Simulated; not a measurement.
Geometry optimisation, DFT PBE, scalar-relativistic, plane waves, PAW.

input.yaml

```yaml
crystal:
  lattice:
    - [-4.7154, -2.722437, 4.283667]
    - [4.7154, -2.722437, 4.283667]
    - [0.0, 5.444875, 4.283667]
  atoms:
    - { symbol: Al, position: [0.35199999, 0.35199999, 0.35199993] }
    - { symbol: Al, position: [0.148, 0.148, 0.14799997] }
    - { symbol: Al, position: [0.64799999, 0.64799999, 0.64799987] }
    - { symbol: Al, position: [0.85199999, 0.85199999, 0.85199983] }
    - { symbol: O, position: [0.59699999, 0.40299999, 0.74999989] }
    - { symbol: O, position: [0.74999999, 0.59699999, 0.40299987] }
    - { symbol: O, position: [0.40299999, 0.74999999, 0.59699988] }
    - { symbol: O, position: [0.403, 0.597, 0.24999991] }
    - { symbol: O, position: [0.24999999, 0.40299999, 0.59699992] }
    - { symbol: O, position: [0.59699999, 0.24999999, 0.40299992] }
    - { symbol: Al, position: [0.852, 0.852, 0.35199985] }
    - { symbol: Al, position: [0.648, 0.648, 0.14799989] }
    - { symbol: Al, position: [0.14799999, 0.14799999, 0.64799995] }
    - { symbol: Al, position: [0.35199998, 0.35199998, 0.85199991] }
    - { symbol: O, position: [0.09699999, 0.90299999, 0.74999989] }
    - { symbol: O, position: [0.24999999, 0.09699999, 0.40299996] }
    - { symbol: O, position: [0.90299999, 0.24999999, 0.59699988] }
    - { symbol: O, position: [0.903, 0.097, 0.24999991] }
    - { symbol: O, position: [0.74999999, 0.90299999, 0.59699984] }
    - { symbol: O, position: [0.09699999, 0.74999999, 0.40299992] }
    - { symbol: Al, position: [0.85199998, 0.35199998, 0.85199987] }
    - { symbol: Al, position: [0.64799999, 0.14799999, 0.64799991] }
    - { symbol: Al, position: [0.352, 0.852, 0.35199989], spin: 1.0 }
    - { symbol: O, position: [0.097, 0.403, 0.24999995] }
    - { symbol: O, position: [0.24999998, 0.59699998, 0.9029999] }
    - { symbol: O, position: [0.903, 0.75, 0.09699986] }
    - { symbol: O, position: [0.90299999, 0.59699999, 0.74999985] }
    - { symbol: O, position: [0.75, 0.403, 0.0969999] }
    - { symbol: O, position: [0.09699998, 0.24999998, 0.90299994] }
    - { symbol: Al, position: [0.35199998, 0.85199998, 0.85199987] }
    - { symbol: Al, position: [0.14799999, 0.64799999, 0.64799991] }
    - { symbol: Al, position: [0.648, 0.148, 0.14799993] }
    - { symbol: Al, position: [0.852, 0.352, 0.35199989] }
    - { symbol: O, position: [0.597, 0.903, 0.24999987] }
    - { symbol: O, position: [0.74999998, 0.09699998, 0.9029999] }
    - { symbol: O, position: [0.403, 0.25, 0.09699994] }
    - { symbol: O, position: [0.40299999, 0.09699999, 0.74999993] }
    - { symbol: O, position: [0.25, 0.903, 0.0969999] }
    - { symbol: O, position: [0.59699998, 0.74999998, 0.90299986] }
magnetization:
  spin_polarized: true
basis:
  ecutwfc: 420.0
kpoints:
  mp_grid: { grid: [2, 2, 2] }
hamiltonian:
  xc: pbe
  pseudopotentials: { kind: paw, paw: { folder: soft_1 } }
scf:
  occupations: { method: fermi_dirac, width: 0.05 }
  lower_state_search: "off"
relax:
  f_tol: 0.03
  max_steps: 60
  adjacent_minimum: "off"
output:
  write_density: true
  write_potential: true
  elf: true
  volumetric_format: npy
```

Command:

```bash
$ dft run input.yaml --threads 4 --pin off --max-ram 10240MiB --backend cpu --events-out ev --progress --plain --runs-dir out
```

Problem. Where does it end, and by what steps?

Solution. The forces met the threshold. Limits of this set-up: coarse k mesh, a small cell, in which the defect meets its images. After 6 steps the energy has fallen by 0.918 eV; Al23 moved furthest, 0.18 Å.

| step | energy less start (eV) | largest force component (eV/Å) | accepted |
| --- | --- | --- | --- |
| 0 | 0.0000 | 2.398 | yes |
| 1 | -0.5246 | 1.889 | yes |
| 2 | -0.8641 | 0.645 | yes |
| 3 | -0.9055 | 0.208 | yes |
| 4 | -0.9162 | 0.056 | yes |
| 5 | -0.9175 | 0.041 | yes |
| 6 | -0.9177 | 0.009 | yes |

```xyz
39
Lattice="-4.7154 -2.7224 4.2837 4.7154 -2.7224 4.2837 0.0000 5.4449 4.2837" Properties=species:S:1:pos:R:3
Al 0.057 -0.054 4.519
Al 0.038 -0.004 1.899
Al 0.017 0.001 8.328
Al 0.008 -0.018 10.946
O -0.918 1.351 7.490
O -0.743 -1.465 7.521
O 1.637 0.099 7.488
O 0.829 -1.366 5.445
O 0.715 1.461 5.334
O -1.626 -0.110 5.345
Al -0.075 -2.745 8.803
Al -0.023 -2.754 6.183
Al -0.008 2.707 4.044
Al -0.020 2.724 6.662
O 3.819 1.376 7.521
O -0.733 1.255 3.204
O -3.087 0.120 7.490
O -3.807 -1.350 5.334
O 0.718 -1.259 9.629
O 3.118 -0.035 5.445
Al -2.358 1.361 8.799
Al -2.358 1.361 6.160
Al 2.358 -1.361 6.488
O 1.383 0.104 3.207
O 1.576 2.507 7.491
O -0.601 -3.972 7.491
O -1.442 0.022 9.654
O -1.656 -2.621 5.370
O 0.740 3.960 5.370
Al 2.376 1.438 8.803
Al 2.342 1.396 6.183
Al -2.367 -1.347 4.044
Al -2.346 -1.345 6.662
O 1.454 -2.715 7.488
O -3.069 2.613 7.490
O -0.718 -1.272 3.238
O -1.449 2.731 5.345
O 3.126 -2.683 5.445
O 0.735 1.250 9.618
```

Whether the end is a true minimum wasn't checked by a vibrational analysis.

Time of the run: 56 s on 4 threads of Arm Neoverse V1, with other jobs on the host, peak memory 1.2 GiB.
